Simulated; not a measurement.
# TiZn: candidate structures, part 4 of 4

2 trial structures of TiZn are relaxed, then compared.

DFT PBE, scalar-relativistic, plane waves, PAW. Earlier steps stand in the parts before.

## (9) Relaxing cell and atoms (candidate B)

Input file input.yaml:

```yaml
crystal:
  lattice:
    - [2.2151516894, -4.8691844732, 0.0]
    - [2.2151516894, 4.8691844732, 0.0]
    - [0.0, 0.0, 3.075467058]
  atoms:
    - { symbol: Ti, position: [0.12377989, 0.87622011, 0.75] }
    - { symbol: Ti, position: [0.87622011, 0.12377989, 0.25] }
    - { symbol: Zn, position: [0.3971861362, 0.6028138638, 0.75] }
    - { symbol: Zn, position: [0.6028138638, 0.3971861362, 0.25] }
basis:
  ecutwfc: 420
kpoints:
  mp_grid: { grid: [12, 12, 16] }
hamiltonian:
  xc: pbe
scf:
  occupations: { method: gaussian, width: 0.1 }
output:
  forces: true
  stress: true
  eigenvalues: true
relax:
  adjacent_minimum: "off"
  f_tol: 0.01
  max_steps: 80
  cell: { stress_tol: 0.05 }
```

Launch:

```console
> dft run input.yaml --threads 1 --pin off --max-ram 2560MiB --backend cpu --events-out ev --progress --plain --runs-dir out
```

Log:

```text
Warning: RAYON_NUM_THREADS=1 ignored (pool sized by the plan → 1); use --threads N
Engine: dft, x86_64-unknown-linux-gnu
Pseudopotentials: kind: paw
Pseudopotential: Ti, paw, valence charge 12, recommended cutoff 420 eV (normal), Ti.paw
Pseudopotential: Zn, paw, valence charge 12, recommended cutoff 420 eV (normal), Zn.paw
Functional definition: PBE
  parameter kappa = 0.804
  parameter beta = 0.06672455060314922
  exchange = pbe_x(kappa = kappa, mu = beta*pi^2/3)
  correlation = pbe_c(beta = beta)
Crystal: 4 atoms, lattice volume = 66.344 Å³
Basis set: ecut = 420 eV, 1297 PW (Γ), exchange–correlation on 72×72×48 points (8 copies of the dense FFT grid, shifted against one another)
Bands: 29, of which v1, the nominal top of the filled ones, is band 24 counted from 1 (23 counted from 0)
Symmetry: 8 space group operations
Space group: Cmcm (ITA 63), of the structure as read, at distance tolerance 4.0e-5 Å
k-points: 387 of 2304
Non-local potential: Ti, projectors of the file, l = 0: 3, l = 1: 2, l = 2: 3, l = 3: 1
Non-local potential: Zn, projectors of the file, l = 0: 2, l = 1: 2, l = 2: 3, l = 3: 1
PAW form: soft (Blöchl's): semilocal exchange-correlation on the pseudo side does not see the compensation charge
PAW one-centre angular grid: Ti, 590 points (default); XC on 64 Gauss nodes
PAW one-centre angular grid: Zn, 590 points (default); XC on 64 Gauss nodes
Initial density: superposition of atomic densities (neutral atoms: chi_scale 0, normalization atom), corrected by the library's trained network
Initial wavefunctions: pseudopotential atomic-orbital guess
Functional: x = pbe(κ = 0.804, μ = 0.2195149727645171), c = pbe(β = 0.06672455060314922)
SCF iter   1: F=—  HF=-11637.391480 eV  |F-HF|=—  |Δ(HF+E_count)|=         —  Δρ=5.23e-3  dr2=1.71e-2  ethr=1.77e-3  ⟨swp⟩=5.0  Hψ=46175  notcnv=0
preconditioner: auto → Kerker (q_TF=auto, 2.585 Å⁻¹)  [metal: Δε(μ)=0.003 eV  Ē_g=6.403 eV  σ=0.100 eV  W_gap=0.02  n_scr=26 (ndim 8)  ℏωp=25.8 eV  f_vac=0.000  D(μ)=3.85/eV (n_scr^D=40)]
SCF iter   2: F=—  HF=-11637.389238 eV  |F-HF|=—  |Δ(HF+E_count)|=   2.24e-3  Δρ=2.79e-3  dr2=6.51e-3  ethr=3.57e-5  ⟨swp⟩=1.0  Hψ=14322  notcnv=0
SCF iter   3: F=—  HF=-11637.388900 eV  |F-HF|=—  |Δ(HF+E_count)|=   3.38e-4  Δρ=1.87e-3  dr2=1.64e-3  ethr=1.36e-5  ⟨swp⟩=2.0  Hψ=17332  notcnv=0
SCF iter   4: F=—  HF=-11637.388142 eV  |F-HF|=—  |Δ(HF+E_count)|=   7.58e-4  Δρ=3.59e-4  dr2=8.83e-5  ethr=3.42e-6  ⟨swp⟩=2.0  Hψ=17097  notcnv=0
SCF iter   5: F=—  HF=-11637.388118 eV  |F-HF|=—  |Δ(HF+E_count)|=   2.38e-5  Δρ=1.30e-4  dr2=7.06e-6  ethr=1.84e-7  ⟨swp⟩=2.0  Hψ=13178  notcnv=0
SCF iter   6: F=—  HF=-11637.388117 eV  |F-HF|=—  |Δ(HF+E_count)|=   4.65e-7  Δρ=2.70e-5  dr2=3.59e-7  ethr=1.47e-8  ⟨swp⟩=2.0  Hψ=15468  notcnv=0
SCF iter   7: F=-11637.388117 eV  HF=-11637.388117 eV  |F-HF|=1.14e-8  |Δ(HF+E_count)|=   4.58e-8  Δρ=7.07e-6  dr2=3.25e-8  ethr=2.08e-10  ⟨swp⟩=4.9  Hψ=42380  notcnv=0
SCF 1 converged in 7 iterations: F = -11637.388117 eV  dr2 = 3.25e-8
relax step   1: F+E_penalty+E_count = -11637.38811743 eV  Δ(F+E_penalty+E_count) = +0.000e0 eV  max|allowed force component| = 7.546e-2 eV/Å  Δτ_max = 0.0000 Å  P = -0.076 GPa  Ω = 66.344 Å³  (7 SCF iters, dr2 threshold 1.00e-7 eV, accepted)
Crystal: 4 atoms, lattice volume = 66.333 Å³
Basis set: ecut = 420 eV, 1301 PW (Γ), exchange–correlation on 72×72×48 points (8 copies of the dense FFT grid, shifted against one another)
Initial density: handed on by an earlier stage of this run
Initial wavefunctions: those handed on with the density
iter 1 solved again at ethr=9.48e-6 eV; its pass at ethr=3.10e-3 eV (dr2=4.55e-3 eV) is discarded
SCF iter   1: F=—  HF=-11637.389997 eV  |F-HF|=—  |Δ(HF+E_count)|=         —  Δρ=1.77e-3  dr2=4.48e-3  ethr=9.48e-6  ⟨swp⟩=1.7  Hψ=57395  notcnv=0
preconditioner: auto → Kerker (q_TF=auto, 2.585 Å⁻¹)  [metal: Δε(μ)=0.001 eV  Ē_g=6.370 eV  σ=0.100 eV  W_gap=0.00  n_scr=24 (ndim 8)  ℏωp=25.8 eV  f_vac=0.000  D(μ)=3.64/eV (n_scr^D=40)]
SCF iter   2: F=—  HF=-11637.389337 eV  |F-HF|=—  |Δ(HF+E_count)|=   6.60e-4  Δρ=9.25e-4  dr2=1.66e-3  ethr=9.34e-6  ⟨swp⟩=1.5  Hψ=11528  notcnv=0
SCF iter   3: F=—  HF=-11637.388952 eV  |F-HF|=—  |Δ(HF+E_count)|=   3.85e-4  Δρ=2.97e-4  dr2=1.37e-4  ethr=3.45e-6  ⟨swp⟩=2.0  Hψ=13336  notcnv=0
SCF iter   4: F=—  HF=-11637.388912 eV  |F-HF|=—  |Δ(HF+E_count)|=   3.94e-5  Δρ=1.79e-4  dr2=1.83e-5  ethr=2.85e-7  ⟨swp⟩=2.0  Hψ=17442  notcnv=0
SCF iter   5: F=—  HF=-11637.388905 eV  |F-HF|=—  |Δ(HF+E_count)|=   7.24e-6  Δρ=6.36e-5  dr2=2.50e-6  ethr=3.81e-8  ⟨swp⟩=2.0  Hψ=16661  notcnv=0
SCF iter   6: F=-11637.388905 eV  HF=-11637.388905 eV  |F-HF|=8.60e-8  |Δ(HF+E_count)|=   4.34e-7  Δρ=1.92e-5  dr2=2.96e-7  ethr=7.41e-10  ⟨swp⟩=3.1  Hψ=45999  notcnv=0
SCF 2 converged in 6 iterations: F = -11637.388905 eV  dr2 = 2.96e-7
relax step   2: F+E_penalty+E_count = -11637.38890458 eV  Δ(F+E_penalty+E_count) = -7.871e-4 eV  max|allowed force component| = 4.404e-2 eV/Å  Δτ_max = 0.0140 Å  P = +0.119 GPa  Ω = 66.333 Å³  energy of the carried Pulay correction = +3.522e-6 eV  (6 SCF iters, dr2 threshold 3.56e-7 eV, accepted)
Crystal: 4 atoms, lattice volume = 66.386 Å³
iter 1 solved again at ethr=1.58e-6 eV; its pass at ethr=3.10e-3 eV (dr2=7.58e-4 eV) is discarded
SCF iter   1: F=—  HF=-11637.389451 eV  |F-HF|=—  |Δ(HF+E_count)|=         —  Δρ=7.09e-4  dr2=7.25e-4  ethr=1.58e-6  ⟨swp⟩=2.0  Hψ=56277  notcnv=0
preconditioner: auto → Kerker (q_TF=auto, 2.585 Å⁻¹)  [metal: Δε(μ)=0.002 eV  Ē_g=6.384 eV  σ=0.100 eV  W_gap=0.01  n_scr=24 (ndim 8)  ℏωp=25.8 eV  f_vac=0.000  D(μ)=3.75/eV (n_scr^D=40)]
SCF iter   2: F=—  HF=-11637.389347 eV  |F-HF|=—  |Δ(HF+E_count)|=   1.05e-4  Δρ=3.62e-4  dr2=2.44e-4  ethr=1.51e-6  ⟨swp⟩=1.8  Hψ=11832  notcnv=0
SCF iter   3: F=—  HF=-11637.389279 eV  |F-HF|=—  |Δ(HF+E_count)|=   6.77e-5  Δρ=1.75e-4  dr2=3.24e-5  ethr=5.09e-7  ⟨swp⟩=3.0  Hψ=17640  notcnv=0
SCF iter   4: F=—  HF=-11637.389270 eV  |F-HF|=—  |Δ(HF+E_count)|=   8.96e-6  Δρ=7.96e-5  dr2=3.68e-6  ethr=6.75e-8  ⟨swp⟩=2.0  Hψ=17464  notcnv=0
SCF iter   5: F=—  HF=-11637.389269 eV  |F-HF|=—  |Δ(HF+E_count)|=   1.45e-6  Δρ=2.42e-5  dr2=4.02e-7  ethr=7.67e-9  ⟨swp⟩=2.0  Hψ=17085  notcnv=0
SCF iter   6: F=-11637.389268 eV  HF=-11637.389268 eV  |F-HF|=1.72e-8  |Δ(HF+E_count)|=   6.57e-8  Δρ=6.28e-6  dr2=3.69e-8  ethr=6.82e-10  ⟨swp⟩=4.0  Hψ=37797  notcnv=0
SCF 3 converged in 6 iterations: F = -11637.389268 eV  dr2 = 3.69e-8
relax step   3: F+E_penalty+E_count = -11637.38926845 eV  Δ(F+E_penalty+E_count) = -3.639e-4 eV  max|allowed force component| = 6.074e-3 eV/Å  Δτ_max = 0.0052 Å  P = -0.025 GPa  Ω = 66.386 Å³  energy of the carried Pulay correction = -1.401e-5 eV  (6 SCF iters, dr2 threshold 3.28e-7 eV, accepted)
Crystal: 4 atoms, lattice volume = 66.380 Å³
iter 1 solved again at ethr=1.86e-8 eV; its pass at ethr=3.10e-3 eV (dr2=8.94e-6 eV) is discarded
SCF iter   1: F=—  HF=-11637.389304 eV  |F-HF|=—  |Δ(HF+E_count)|=         —  Δρ=9.17e-5  dr2=9.28e-6  ethr=1.86e-8  ⟨swp⟩=2.0  Hψ=56491  notcnv=0
preconditioner: auto → Kerker (q_TF=auto, 2.585 Å⁻¹)  [metal: Δε(μ)=0.001 eV  Ē_g=6.377 eV  σ=0.100 eV  W_gap=0.01  n_scr=24 (ndim 8)  ℏωp=25.8 eV  f_vac=0.000  D(μ)=3.73/eV (n_scr^D=40)]
SCF iter   2: F=—  HF=-11637.389290 eV  |F-HF|=—  |Δ(HF+E_count)|=   1.44e-5  Δρ=4.15e-5  dr2=2.78e-6  ethr=1.86e-8  ⟨swp⟩=2.0  Hψ=12677  notcnv=0
SCF iter   3: F=—  HF=-11637.389289 eV  |F-HF|=—  |Δ(HF+E_count)|=   5.79e-7  Δρ=2.43e-5  dr2=4.33e-7  ethr=5.80e-9  ⟨swp⟩=2.0  Hψ=17326  notcnv=0
SCF iter   4: F=—  HF=-11637.389289 eV  |F-HF|=—  |Δ(HF+E_count)|=   1.58e-7  Δρ=8.86e-6  dr2=7.02e-8  ethr=9.03e-10  ⟨swp⟩=2.0  Hψ=17043  notcnv=0
iter 5 did not close the SCF: its close was put off for the readings that it lacked (scf_convergence_deferred on its scf_iter line)
SCF iter   5: F=-11637.389289 eV  HF=-11637.389289 eV  |F-HF|=2.95e-9  |Δ(HF+E_count)|=   1.79e-8  Δρ=3.70e-6  dr2=7.06e-9  ethr=1.46e-10  ⟨swp⟩=2.0  Hψ=17382  notcnv=0
SCF iter   6: F=-11637.389289 eV  HF=-11637.389289 eV  |F-HF|=1.82e-10  |Δ(HF+E_count)|=   1.69e-9  Δρ=7.62e-7  dr2=4.80e-10  ethr=1.47e-11  ⟨swp⟩=2.3  Hψ=38517  notcnv=0
SCF 4 converged in 6 iterations: F = -11637.389289 eV  dr2 = 4.80e-10
relax step   4: F+E_penalty+E_count = -11637.38928927 eV  Δ(F+E_penalty+E_count) = -2.083e-5 eV  max|allowed force component| = 5.461e-3 eV/Å  Δτ_max = 0.0004 Å  P = -0.016 GPa  Ω = 66.380 Å³  energy of the carried Pulay correction = -1.196e-5 eV  (6 SCF iters, dr2 threshold 1.28e-8 eV, accepted)
iter 1 solved again at ethr=6.93e-7 eV; its pass at ethr=3.10e-3 eV (dr2=3.32e-4 eV) is discarded
SCF iter   1: F=—  HF=-11637.389432 eV  |F-HF|=—  |Δ(HF+E_count)|=         —  Δρ=5.35e-4  dr2=3.43e-4  ethr=6.93e-7  ⟨swp⟩=2.0  Hψ=57571  notcnv=0
preconditioner: auto → Kerker (q_TF=auto, 2.585 Å⁻¹)  [metal: Δε(μ)=0.004 eV  Ē_g=6.377 eV  σ=0.100 eV  W_gap=0.02  n_scr=24 (ndim 8)  ℏωp=25.8 eV  f_vac=0.000  D(μ)=3.70/eV (n_scr^D=40)]
SCF iter   2: F=—  HF=-11637.389380 eV  |F-HF|=—  |Δ(HF+E_count)|=   5.17e-5  Δρ=2.58e-4  dr2=1.02e-4  ethr=6.93e-7  ⟨swp⟩=2.0  Hψ=12379  notcnv=0
SCF iter   3: F=—  HF=-11637.389355 eV  |F-HF|=—  |Δ(HF+E_count)|=   2.52e-5  Δρ=9.26e-5  dr2=9.19e-6  ethr=2.13e-7  ⟨swp⟩=2.2  Hψ=14411  notcnv=0
SCF iter   4: F=—  HF=-11637.389339 eV  |F-HF|=—  |Δ(HF+E_count)|=   1.64e-5  Δρ=6.86e-5  dr2=2.15e-6  ethr=1.92e-8  ⟨swp⟩=2.0  Hψ=17441  notcnv=0
SCF iter   5: F=—  HF=-11637.389337 eV  |F-HF|=—  |Δ(HF+E_count)|=   1.30e-6  Δρ=1.80e-5  dr2=1.92e-7  ethr=4.48e-9  ⟨swp⟩=2.0  Hψ=17059  notcnv=0
SCF iter   6: F=—  HF=-11637.389337 eV  |F-HF|=—  |Δ(HF+E_count)|=   4.66e-8  Δρ=4.71e-6  dr2=1.54e-8  ethr=4.01e-10  ⟨swp⟩=2.1  Hψ=13900  notcnv=0
SCF iter   7: F=-11637.389337 eV  HF=-11637.389337 eV  |F-HF|=4.87e-10  |Δ(HF+E_count)|=   1.33e-9  Δρ=1.15e-6  dr2=1.03e-9  ethr=1.43e-11  ⟨swp⟩=4.0  Hψ=39243  notcnv=0
SCF 5 converged in 7 iterations: F = -11637.389337 eV  dr2 = 1.03e-9
relax step   5: F+E_penalty+E_count = -11637.38933728 eV  Δ(F+E_penalty+E_count) = -4.801e-5 eV  max|allowed force component| = 3.368e-4 eV/Å  Δτ_max = 0.0028 Å  P = -0.023 GPa  Ω = 66.380 Å³  energy of the carried Pulay correction = -1.200e-5 eV  (7 SCF iters, dr2 threshold 6.87e-9 eV, accepted)
Initial wavefunctions: pseudopotential atomic-orbital guess (no wavefunctions were taken with the density)
iter 1 solved again at ethr=2.47e-8 eV; its pass at ethr=3.10e-3 eV (dr2=1.18e-5 eV) is discarded
SCF iter   1: F=—  HF=-11637.389344 eV  |F-HF|=—  |Δ(HF+E_count)|=         —  Δρ=9.08e-5  dr2=1.19e-7  ethr=2.47e-8  ⟨swp⟩=3.1  Hψ=72866  notcnv=0
preconditioner: auto → Kerker (q_TF=auto, 2.585 Å⁻¹)  [metal: Δε(μ)=0.003 eV  Ē_g=6.373 eV  σ=0.100 eV  W_gap=0.02  n_scr=24 (ndim 8)  ℏωp=25.8 eV  f_vac=0.000  D(μ)=3.70/eV (n_scr^D=40)]
SCF iter   2: F=—  HF=-11637.389345 eV  |F-HF|=—  |Δ(HF+E_count)|=   5.59e-7  Δρ=4.61e-5  dr2=3.13e-8  ethr=2.48e-10  ⟨swp⟩=2.0  Hψ=14457  notcnv=0
SCF iter   3: F=—  HF=-11637.389350 eV  |F-HF|=—  |Δ(HF+E_count)|=   4.87e-6  Δρ=9.24e-7  dr2=4.18e-10  ethr=6.52e-11  ⟨swp⟩=1.0  Hψ=11223  notcnv=0
SCF iter   4: F=—  HF=-11637.389350 eV  |F-HF|=—  |Δ(HF+E_count)|=  9.09e-12  Δρ=4.15e-7  dr2=6.82e-11  ethr=1.00e-12  ⟨swp⟩=2.0  Hψ=17593  notcnv=0
iter 5 did not close the SCF: its close was put off for the readings that it lacked (scf_convergence_deferred on its scf_iter line)
SCF iter   5: F=-11637.389350 eV  HF=-11637.389350 eV  |F-HF|=1.82e-12  |Δ(HF+E_count)|=  3.64e-12  Δρ=1.46e-7  dr2=1.47e-11  ethr=1.00e-12  ⟨swp⟩=1.0  Hψ=11223  notcnv=0
iter 6 did not close the SCF: its close was put off for the readings that it lacked (scf_convergence_deferred on its scf_iter line)
SCF iter   6: F=-11637.389350 eV  HF=-11637.389350 eV  |F-HF|=0.00e0  |Δ(HF+E_count)|=  3.64e-12  Δρ=5.32e-8  dr2=2.42e-12  ethr=1.00e-12  ⟨swp⟩=1.0  Hψ=11223  notcnv=0
iter 7 did not close the SCF: its close was put off for the readings that it lacked (scf_convergence_deferred on its scf_iter line)
SCF iter   7: F=-11637.389350 eV  HF=-11637.389350 eV  |F-HF|=0.00e0  |Δ(HF+E_count)|=    0.00e0  Δρ=1.87e-8  dr2=2.61e-13  ethr=1.00e-12  ⟨swp⟩=1.0  Hψ=11223  notcnv=0
iter 8 did not close the SCF: its close was put off for the readings that it lacked (scf_convergence_deferred on its scf_iter line)
SCF iter   8: F=-11637.389350 eV  HF=-11637.389350 eV  |F-HF|=0.00e0  |Δ(HF+E_count)|=    0.00e0  Δρ=5.93e-9  dr2=2.50e-14  ethr=1.00e-12  ⟨swp⟩=1.0  Hψ=11223  notcnv=0
SCF iter   9: F=-11637.389350 eV  HF=-11637.389350 eV  |F-HF|=1.82e-12  |Δ(HF+E_count)|=  3.64e-12  Δρ=1.64e-9  dr2=1.91e-15  ethr=1.00e-12  ⟨swp⟩=1.0  Hψ=24026  notcnv=0
SCF 6 converged in 9 iterations: F = -11637.389350 eV  dr2 = 1.91e-15
relax step   6: F+E_penalty+E_count = -11637.38934976 eV  Δ(F+E_penalty+E_count) = -1.248e-5 eV  max|allowed force component| = 3.039e-4 eV/Å  Δτ_max = 0.0000 Å  P = -0.023 GPa  Ω = 66.380 Å³  stress off target by 3.26e-2 GPa  SCF on the basis re-selected at this cell (its energy is not comparable with the rows above)  (9 SCF iters)
basis re-selected at this cell: Δ(F+E_penalty+E_count) = -1.248e-5 eV, ΔP = -0.000 GPa vs the last step (what re-selecting the basis moved, of the pressure what is left beyond the Pulay correction that the steps carried, after the strain that the cell walked since its last selection, with what the two solves' SCF thresholds leave and, on support functions, any second-order correction that the steps lacked; it is no measure of the basis error at this ecutwfc). This SCF's stress stands 3.26e-2 GPa from its target on what of the cell is left free (relax.cell.stress_tol is 5.00e-2 GPa) and its largest allowed force component is 3.04e-4 eV/Å (relax.f_tol is 1.00e-2 eV/Å): within both
SCF converged after 9 iterations
Free energy (F): -11637.389350 eV
Harris-Foulkes:  -11637.389350 eV  (|F-HF|=1.82e-12)
Internal energy: -11637.370858 eV  (E = F + TS)
E sigma→0 (E₀):  -11637.380104 eV
Entropy (-TS):   -0.018491 eV (-4.623 meV/atom)
Fermi energy:    11.655269 eV
--- Per-component energies (eV) ---
  E_band       = -234.339311
  E_kinetic    = 804.547506
  E_local      = -4863.741982  (includes V_loc(G=0)·N_el)
  E_nonlocal   = 1231.220906
  E_hartree    = 2028.489591
  E_xc         = -471.520693
  E_vxc        = -350.489567  (∫ρ·V_xc dr)
  E_paw        = -5737.658160  (= ΣΔE_a)
  E_vpaw       = -1112.854889  (= ΣTr[D̂ρ^β])
  E_aug_tail   = -0.000470  (compensation charges beyond the density's cutoff)
  E_ewald      = -4628.707558
  E_smearing   = -0.018491  (= −TS)
  E_closure    = -0.000000  (closes the sum)
  Σ components = -11637.389350   (vs F -11637.389350, Δ=0.00e0)
--- Forces (eV/Å), atoms counted from 1 ---
  atom   1  Ti    -0.00000000    -0.00004660     0.00000000
  atom   2  Ti     0.00000000     0.00004660    -0.00000000
  atom   3  Zn    -0.00000000     0.00030391     0.00000000
  atom   4  Zn     0.00000000    -0.00030391    -0.00000000
  max |Σ_I F_I| component: 2.78e-17 eV/Å
--- Stress (GPa, compression-positive) ---
       -0.027488      -0.000000       0.000000
       -0.000000      -0.007538      -0.000000
        0.000000      -0.000000      -0.032650
  P = ⅓ Tr σ = -0.0226 GPa (-0.226 kbar)
--- Band table (eV; the first three rows and the last of 387) ---
  k-point 0: bands = ["-45.3324", "-45.2789", "-21.6700", "-21.6595", "-21.6335", "-21.4528", "-21.3690", "-21.3580", "3.3403", "4.1034", "4.3809", "4.4539", "4.5216", "4.6375", "4.7326", "4.7991", "4.8193", "4.8457", "5.2059", "8.4252", "10.0934", "10.8194", "11.0503", "11.3085", "11.7935", "12.6344", "12.8819", "13.4364", "13.5609"]
  k-point 1: bands = ["-45.3312", "-45.2787", "-21.6675", "-21.6585", "-21.6330", "-21.4627", "-21.3677", "-21.3653", "3.4043", "4.1207", "4.3773", "4.4626", "4.5186", "4.6278", "4.7391", "4.8027", "4.8218", "4.8519", "5.1900", "8.4728", "10.1482", "10.7931", "11.0811", "11.3271", "11.7313", "12.5852", "12.8884", "13.4180", "13.5258"]
  k-point 2: bands = ["-45.3277", "-45.2782", "-21.6606", "-21.6556", "-21.6315", "-21.4886", "-21.3856", "-21.3667", "3.5914", "4.1663", "4.3728", "4.4883", "4.5096", "4.6026", "4.7563", "4.8145", "4.8293", "4.8671", "5.1478", "8.6135", "10.3030", "10.7183", "11.1516", "11.3685", "11.5584", "12.4489", "12.9301", "13.3874", "13.4543"]
  k-point 386: bands = ["-45.2869", "-45.2869", "-21.6741", "-21.6741", "-21.6263", "-21.6263", "-21.4250", "-21.4250", "4.2376", "4.2376", "4.4711", "4.4711", "4.7802", "4.7802", "4.8634", "4.8634", "4.9389", "4.9389", "8.2167", "8.2167", "9.7082", "9.7082", "10.6958", "10.6958", "11.5201", "11.5201", "12.8312", "12.8312", "14.0063"]
--- Relaxed structure (5 steps of the walk, 5 accepted, 1 SCFs on fresh bases) ---
  F+E_penalty+E_count = -11637.38934976 eV   max|allowed force component| = 3.039e-4 eV/Å   (the final SCF, on the basis selected at the relaxed cell)
  cell:  # Å, volume = 66.3797 Å³
    - [2.205753354782949, -4.8611488570840375, -2.731367659233328e-19]
    - [2.205753354782949, 4.8611488570840375, -2.7313676592332867e-19]
    - [-3.7921697640191445e-19, 1.3168222304862515e-33, 3.095346861298861]
  atoms:
    - { symbol: Ti, position: [0.12316487511185126, 0.8768351248881487, 0.7499999999999998] }
    - { symbol: Ti, position: [0.8768351248881487, 0.12316487511185126, 0.24999999999999997] }
    - { symbol: Zn, position: [0.39766200966487053, 0.6023379903351295, 0.7499999999999998] }
    - { symbol: Zn, position: [0.6023379903351295, 0.39766200966487053, 0.24999999999999997] }
```

It took 3.2 min on 1 thread of Intel Xeon at 2.60GHz (Ice Lake), shared host; peak memory 0.89 GiB.

Step by step:

| step | E - E(step 1) (eV/cell) | largest force component (eV/Å) | pressure (GPa) | volume (Å³) |
| --- | --- | --- | --- | --- |
| 1 | 0.0000 | 0.0755 | -0.08 | 66.34 |
| 2 | -0.0008 | 0.0440 | 0.12 | 66.33 |
| 3 | -0.0012 | 0.0061 | -0.02 | 66.39 |
| 4 | -0.0012 | 0.0055 | -0.02 | 66.38 |
| 5 | -0.0012 | 0.0003 | -0.02 | 66.38 |
| 6 | -0.0012 | 0.0003 | -0.02 | 66.38 |

Step 1 is the start. Step 6 repeats the geometry before it on a plane-wave basis chosen anew for that cell, so its energy need not be comparable with the rows above.

Lengths and angles in the start's conventional setting:

|  | before | after | change |
| --- | --- | --- | --- |
| a (Å) | 4.430 | 4.412 | -0.4 % |
| b (Å) | 9.738 | 9.722 | -0.2 % |
| c (Å) | 3.075 | 3.095 | +0.6 % |
| volume (Å³/atom) | 16.59 | 16.59 | +0.1 % |
| shortest distance (Å) | 2.525 | 2.521 | -0.2 % |
| space group (0.01 Å) | Cmcm | Cmcm | same |

The run keeps the 8 symmetry operations of the start, so it could not have lowered the symmetry.

## (10) Changing settings: accuracy medium

Input file input.yaml:

```yaml
crystal:
  lattice:
    - [2.2057533548, -4.8611488571, 0.0]
    - [2.2057533548, 4.8611488571, 0.0]
    - [0.0, 0.0, 3.0953468613]
  atoms:
    - { symbol: Ti, position: [0.1231648751, 0.8768351249, 0.75] }
    - { symbol: Ti, position: [0.8768351249, 0.1231648751, 0.25] }
    - { symbol: Zn, position: [0.3976620097, 0.6023379903, 0.75] }
    - { symbol: Zn, position: [0.6023379903, 0.3976620097, 0.25] }
basis:
  ecutwfc: 420
kpoints:
  mp_grid: { grid: [12, 12, 16] }
hamiltonian:
  xc: pbe
scf:
  occupations: { method: gaussian, width: 0.1 }
output:
  forces: true
  eigenvalues: true
  stress: true
accuracy: medium
```

Launch:

```console
> dft run input.yaml --threads 1 --pin off --max-ram 2560MiB --backend cpu --events-out ev --progress --plain --runs-dir out
```

Log (excerpt; [...] marks lines left out):

```text
Warning: RAYON_NUM_THREADS=1 ignored (pool sized by the plan → 1); use --threads N
[...]
Pseudopotentials: kind: paw
Pseudopotential: Ti, paw, valence charge 12, recommended cutoff 420 eV (normal), Ti.paw
Pseudopotential: Zn, paw, valence charge 12, recommended cutoff 420 eV (normal), Zn.paw
Functional definition: PBE
[...]
Crystal: 4 atoms, lattice volume = 66.380 Å³
[...]
--- Forces (eV/Å), atoms counted from 1 ---
  atom   1  Ti     0.00000000    -0.00004800     0.00000000
  atom   2  Ti     0.00000000     0.00004800     0.00000000
  atom   3  Zn     0.00000000     0.00030489     0.00000000
  atom   4  Zn     0.00000000    -0.00030489     0.00000000
[...]
--- Stress (GPa, compression-positive) ---
       -0.027242       0.000000       0.000000
        0.000000      -0.007239       0.000000
        0.000000       0.000000      -0.032557
  P = ⅓ Tr σ = -0.0223 GPa (-0.223 kbar)
--- Band table (eV; the first three rows and the last of 387) ---
[...]
```

It took 33 s on 1 thread of Intel Xeon at 2.60GHz (Ice Lake), shared host; peak memory 0.83 GiB.

| run | ending | energy change | pressure (GPa) | gap (eV) | force (eV/Å) | cycles | time |
| --- | --- | --- | --- | --- | --- | --- | --- |
| step 9 | converged | 0 | 0.0 | 0.00 | 0.00 | - | 3.2 min |
| variant | converged | 0.0 meV/atom | 0.0 | 0.00 | 0.00 | 7 | 33 s |

The changed input (accuracy level) leaves the energy the same to the digits printed.

## (11) What came out

This closing draws on all 4 parts. Changes of volume or cell count from the first structure of part 1.

Formation energies count from the elements, computed with the same settings in runs not shown here.

```
candidate                                                             start  space group at the end  atoms  volume (Å³/atom)  energy above the lowest (meV/atom)  gap on the mesh (eV)  formation energy (eV/atom)
        A  structure listed in a database for this formula (Pm-3m, No. 221)                   Pm-3m      2             15.56                                 0.0                  0.00                      -0.195
        B                                           GeS type (Pnma, No. 62)                    Cmcm      4             16.59                               198.8                  0.00                      +0.004
```

In words: The lowest is A, in Pm-3m; B follows 199 meV/atom higher. The ranking holds among these candidates alone. Candidate B ended in another space group than at the start: Pnma to Cmcm. With -0.20 eV/atom the lowest lies under the elements, which doesn't yet make it stable against other compounds of them.
